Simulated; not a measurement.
# C₃HN₃O₃Si: single points with varied inputs, part 2 of 2

Gaussian basis; the settings change from run to run.

## (8) B97M-V/6-31++G**

File in.yaml:

```yaml
crystal:
  periodic: [false, false, false]
  atoms:
    - {symbol: O, position_ang: [-3.019354, -0.400298, 2.365628]}
    - {symbol: C, position_ang: [-2.001065, -0.302109, 1.815802]}
    - {symbol: N, position_ang: [-0.952701, -0.201514, 1.255564]}
    - {symbol: Si, position_ang: [0.517449, -0.061030, 0.440360]}
    - {symbol: N, position_ang: [0.580627, 1.440437, -0.325961]}
    - {symbol: C, position_ang: [0.616685, 2.498394, -0.875929]}
    - {symbol: O, position_ang: [0.655178, 3.529534, -1.408974]}
    - {symbol: N, position_ang: [0.620907, -1.278049, -0.723201]}
    - {symbol: C, position_ang: [0.679069, -2.132500, -1.553617]}
    - {symbol: O, position_ang: [0.739791, -2.966123, -2.359995]}
    - {symbol: H, position_ang: [1.628716, -0.183643, 1.390823]}
basis:
  gaussian: {orbitals: "6-31++G**"}
hamiltonian: {xc: {name: B97M-V}}
output: {forces: true}
```

Launch:

```console
> dft run in.yaml --threads 2 --pin off --events-out ev --progress --plain --max-ram 22528MiB --backend cpu
```

The program printed:

```text
Functional definition: B97M-V
  name "B97M-V"
  cite "Mardirossian & Head-Gordon, J. Chem. Phys. 142, 074111 (2015) doi:10.1063/1.4907719"
  cite "Becke, J. Chem. Phys. 107, 8554 (1997) doi:10.1063/1.475007"
  cite "Vydrov & Van Voorhis, J. Chem. Phys. 133, 244103 (2010) doi:10.1063/1.3521275"
  # Of w^i u^j: cxij and so on, Table III.
  parameter cx00 = 1.000
  parameter cx01 = 1.308
  parameter cx02 = 1.901
  parameter cx10 = 0.416
  parameter cx11 = 3.070
  parameter css00 = 1.000
  parameter css02 = -1.855
  parameter css10 = -5.668
  parameter css32 = -20.497
  parameter css42 = -20.364
  parameter cos00 = 1.000
  parameter cos01 = 1.573
  parameter cos03 = -6.298
  parameter cos10 = 2.535
  parameter cos32 = -6.427
  parameter b = 6.0
  parameter c = 0.01
  gx(w, u) = cx00 + cx01*u + cx02*u^2 + (cx10 + cx11*u)*w
  gss(w, u) = css00 + css02*u^2 + css10*w + (css32*w^3 + css42*w^4)*u^2
  gos(w, u) = cos00 + cos01*u + cos03*u^3 + cos10*w + cos32*w^3*u^2
  exchange = spin_sum(e_x_unif_s*gx(b97_w, b97_u_x))
  correlation = spin_sum(e_c_pw_mod_same_spin*gss(b97_w, b97_u_same))
      + integral(e_c_pw_mod_opposite_spin*gos(b97_w_opposite, b97_u_opposite)) + vv10(b, c)
1899 factors; their error is unknown
mean field evaluation 1: about -21597.2937 eV, gradient 9.8e1 eV
mean field evaluation 2: about -21575.4825 eV, gradient 1.4e2 eV
mean field evaluation 4: about -21614.3866 eV, gradient 1.6e1 eV
mean field evaluation 8: about -21614.8782 eV, gradient 1.6e-1 eV
mean field evaluation 16: about -21614.8074 eV, gradient 1.1e-3 eV
mean field -21614.80739617 eV, -794.3295207664 hartree, gradient 2.2e-5 eV, S^2 0.000000; 0 other end points of the search recorded, 0 dependent functions left out
the calculation of the forces begins
reference -21614.80754171 eV, -794.3295261152 hartree; 39, 39 occupied and 161, 161 virtual orbitals, 1899 factors
Total energy: -21614.80754171 eV, -794.3295261152 hartree
Atom 0 at    -3.019354    -0.400298     2.365628 Å, force    -0.931446    -0.089577     0.502324 eV/Å
Atom 1 at    -2.001065    -0.302109     1.815802 Å, force     0.533194     0.049715    -0.276663 eV/Å
Atom 2 at    -0.952701    -0.201514     1.255564 Å, force     0.369395     0.035840    -0.201461 eV/Å
Atom 3 at     0.517449    -0.061030     0.440360 Å, force     0.066878    -0.007307     0.057773 eV/Å
Atom 4 at     0.580627     1.440437    -0.325961 Å, force    -0.015090    -0.375037     0.192896 eV/Å
Atom 5 at     0.616685     2.498394    -0.875929 Å, force    -0.011733    -0.532909     0.281828 eV/Å
Atom 6 at     0.655178     3.529534    -1.408974 Å, force     0.034508     0.942800    -0.487718 eV/Å
Atom 7 at     0.620907    -1.278049    -0.723201 Å, force    -0.023411     0.303579     0.292290 eV/Å
Atom 8 at     0.679069    -2.132500    -1.553617 Å, force    -0.023233     0.429238     0.422843 eV/Å
Atom 9 at     0.739791    -2.966123    -2.359995 Å, force     0.055061    -0.762284    -0.737754 eV/Å
Atom 10 at     1.628716    -0.183643     1.390823 Å, force    -0.054124     0.005941    -0.046359 eV/Å
Dipole moment:     0.236296    -0.025977     0.202359 e Å
```

Run time: 18 s. Hardware: 2 threads of AMD EPYC 7R13, shared host; peak memory 0.77 GiB.

Largest force 1.062 eV/Å, dipole 1.50 D.

## (9) B2GP-PLYP/6-31G

This run has density fitting with cc-pVTZ-jkfit.

Edit in.yaml of step 8 so:

```diff
@@ -15,4 +15,4 @@
 basis:
-  gaussian: {orbitals: "6-31++G**"}
-hamiltonian: {xc: {name: B97M-V}}
+  gaussian: {orbitals: 6-31G, fitting: {mean_field: cc-pVTZ-jkfit}}
+hamiltonian: {xc: {name: B2GP-PLYP}}
 output: {forces: true}
```

The command is unchanged.

The program printed:

```text
Functional definition: B2GP-PLYP
  name "B2GP-PLYP"
  cite "Karton, Tarnopolsky, Lamère, Schatz & Martin, J. Phys. Chem. A 112, 12868 (2008) doi:10.1021/jp801805p"
  cite "Becke, Phys. Rev. A 38, 3098 (1988) doi:10.1103/PhysRevA.38.3098"
  cite "Lee, Yang & Parr, Phys. Rev. B 37, 785 (1988) doi:10.1103/PhysRevB.37.785"
  parameter a = 0.65
  parameter c = 0.36
  exchange = (1 - a)*b88_x + a*exact_x
  correlation = (1 - c)*lyp_c + c*(mp2_os + mp2_ss)
862 factors; integrals over basis functions are off by at most 2.9e-3 eV
mean field evaluation 1: about -21564.9444 eV, gradient 6.8e1 eV
mean field evaluation 2: about -21564.9450 eV, gradient 6.8e1 eV
mean field evaluation 4: about -21573.5570 eV, gradient 5.1e0 eV
mean field evaluation 8: about -21573.6156 eV, gradient 8.0e-2 eV
mean field evaluation 16: about -21573.6156 eV, gradient 2.2e-5 eV
mean field -21573.61558605 eV, -792.8157496656 hartree, gradient 3.2e-6 eV, S^2 0.000000; 0 other end points of the search recorded, 0 dependent functions left out
14 core orbitals not correlated: weight in the atoms' cores, before any rotation towards them, 1.000 or more for the frozen orbitals, at most 0.000 for the correlated occupied ones
reference -21573.61570034 eV, -792.8157538657 hartree; 25, 25 occupied and 57, 57 virtual orbitals, 862 factors
second order -33.17110189 eV of doubles, -0.00000000 eV of singles
the calculation of the forces begins
Total energy: -21585.55729702 eV, -793.2545994494 hartree
Atom 0 at    -3.019354    -0.400298     2.365628 Å, force    -3.450908    -0.333702     1.869597 eV/Å
Atom 1 at    -2.001065    -0.302109     1.815802 Å, force     1.950977     0.193715    -1.081622 eV/Å
Atom 2 at    -0.952701    -0.201514     1.255564 Å, force     0.121939     0.004561    -0.010568 eV/Å
Atom 3 at     0.517449    -0.061030     0.440360 Å, force     0.993718    -0.108154     0.852096 eV/Å
Atom 4 at     0.580627     1.440437    -0.325961 Å, force     0.033886    -0.088049     0.076117 eV/Å
Atom 5 at     0.616685     2.498394    -0.875929 Å, force    -0.097167    -1.994090     1.014041 eV/Å
Atom 6 at     0.655178     3.529534    -1.408974 Å, force     0.135191     3.498581    -1.804904 eV/Å
Atom 7 at     0.620907    -1.278049    -0.723201 Å, force     0.034409     0.063105     0.099282 eV/Å
Atom 8 at     0.679069    -2.132500    -1.553617 Å, force    -0.137823     1.615781     1.543039 eV/Å
Atom 9 at     0.739791    -2.966123    -2.359995 Å, force     0.210579    -2.829195    -2.732335 eV/Å
Atom 10 at     1.628716    -0.183643     1.390823 Å, force     0.205199    -0.022555     0.175257 eV/Å
Dipole moment:     0.309400    -0.034287     0.264472 e Å
```

Run time: 8.5 s. Hardware: 2 threads of AMD EPYC 7R13, shared host; peak memory 0.77 GiB.

Largest force 3.939 eV/Å, dipole 1.96 D.

## (10) wB97/6-31G

This run has relativity set to scalar, high accuracy.

Edit in.yaml of step 9 so:

```diff
@@ -15,4 +15,4 @@
 basis:
-  gaussian: {orbitals: 6-31G, fitting: {mean_field: cc-pVTZ-jkfit}}
-hamiltonian: {xc: {name: B2GP-PLYP}}
-output: {forces: true}
+  gaussian: {orbitals: 6-31G}
+hamiltonian: {xc: {name: wB97}, pseudopotentials: {relativity: scalar}}
+accuracy: high
```

The command is unchanged.

The program printed:

```text
Functional definition: wB97
  name "wB97"
  cite "Chai & Head-Gordon, J. Chem. Phys. 128, 084106 (2008) doi:10.1063/1.2834918"
  cite "Becke, J. Chem. Phys. 107, 8554 (1997) doi:10.1063/1.475007"
  parameter omega = 0.4/bohr
  parameter cx1 = 1.13116
  parameter cx2 = -2.74915
  parameter cx3 = 12.0900
  parameter cx4 = -5.71642
  parameter css1 = -2.55352
  parameter css2 = 11.8926
  parameter css3 = -26.9452
  parameter css4 = 17.0927
  parameter cos1 = 3.99051
  parameter cos2 = -17.0066
  parameter cos3 = 1.07292
  parameter cos4 = 8.88211
  # The coefficients of nought are those of the uniform gas.
  exchange = spin_sum(e_x_unif_sr(omega)*poly(b97_u_x, 1, cx1, cx2, cx3, cx4)) + exact_x_lr(omega)
  correlation = spin_sum(e_c_pw_same_spin*poly(b97_u_same, 1, css1, css2, css3, css4))
      + integral(e_c_pw_opposite_spin*poly(b97_u_opposite, 1, cos1, cos2, cos3, cos4))
2214 factors; integrals over basis functions are off by at most 4.0e-9 eV
690 factors; integrals over basis functions are off by at most 2.5e-9 eV
mean field evaluation 1: about -21619.6597 eV, gradient 7.4e1 eV
mean field evaluation 2: about -21620.2816 eV, gradient 7.7e1 eV
mean field evaluation 4: about -21630.2500 eV, gradient 5.3e0 eV
mean field evaluation 8: about -21630.3007 eV, gradient 3.5e-2 eV
mean field evaluation 16: about -21630.3007 eV, gradient 1.6e-5 eV
mean field -21630.30067507 eV, -794.8988882645 hartree, gradient 4.9e-8 eV, S^2 0.000000; 0 other end points of the search recorded, 0 dependent functions left out
reference -21630.30067419 eV, -794.8988882321 hartree; 39, 39 occupied and 57, 57 virtual orbitals, 2214 factors
Total energy: -21630.30067419 eV, -794.8988882321 hartree
Relativity: scalar
```

Run time: 17 s. Hardware: 2 threads of AMD EPYC 7R13, shared host; peak memory 0.77 GiB.

## (11) The runs in one table

| level | charge | multiplicity | geometry | functions | energy (eV) | time |
| --- | --- | --- | --- | --- | --- | --- |
| PBE0/ANO-RCC-VTZP | 0 | 1 | scaled | 318 | -21630.559 | 7.5 s |
| B2PLYP/cc-pVDZ | 0 | 1 | relaxed | 149 | -21604.159 | 2.1 s |
| B2PLYP/cc-pVDZ | 0 | 1 | relaxed | 149 | -21604.160 | 7.5 s |
| wPBEh/pcseg-2 | 0 | 1 | relaxed | 318 | -21608.420 | 3.5 s |
| PBE/def2-SVPD | 0 | 1 | relaxed | 221 | -21588.985 | 5 s |
| r2SCAN/cc-pVDZ | 0 | 1 | shaken | 149 | -21563.072 | 9.6 s |
| B97M-V/6-31++G** | 0 | 1 | relaxed | 200 | -21614.808 | 18 s |
| B2GP-PLYP/6-31G | 0 | 1 | relaxed | 96 | -21585.557 | 8.5 s |
| wB97/6-31G | 0 | 1 | relaxed | 96 | -21630.301 | 17 s |

## (12) Summary of results

This closing draws on all 2 parts.

| quantity | value |
| --- | --- |
| runs | 9 |
| quickest | B2PLYP/cc-pVDZ, 2.1 s |
| slowest | B97M-V/6-31++G**, 18 s |
| spread of total energies, same state and geometry | 44.7 eV |
| dipole, same state and geometry | 1.50 to 1.96 D |

What this shows: Run time spans a factor of 8, from B2PLYP/cc-pVDZ to B97M-V/6-31++G**. The jobs differ in tasks and options as well as level. Total energies at one charge and spin differ by 45 eV between levels, so only differences within one level mean anything. Some of these runs are scalar-relativistic and others not, which shifts the totals of all-electron atoms past neon by eV; core potentials, where a basis has them, take the core out of the total altogether. At the PBE0-D4/def2-TZVP geometry and in the same state, runs without warnings or point charges leave forces up to 3.94 eV/Å (B2GP-PLYP/6-31G), against 214.0 eV/Å where the atoms were moved. At that geometry and state the dipole changes by 31 % between the lowest and highest value.
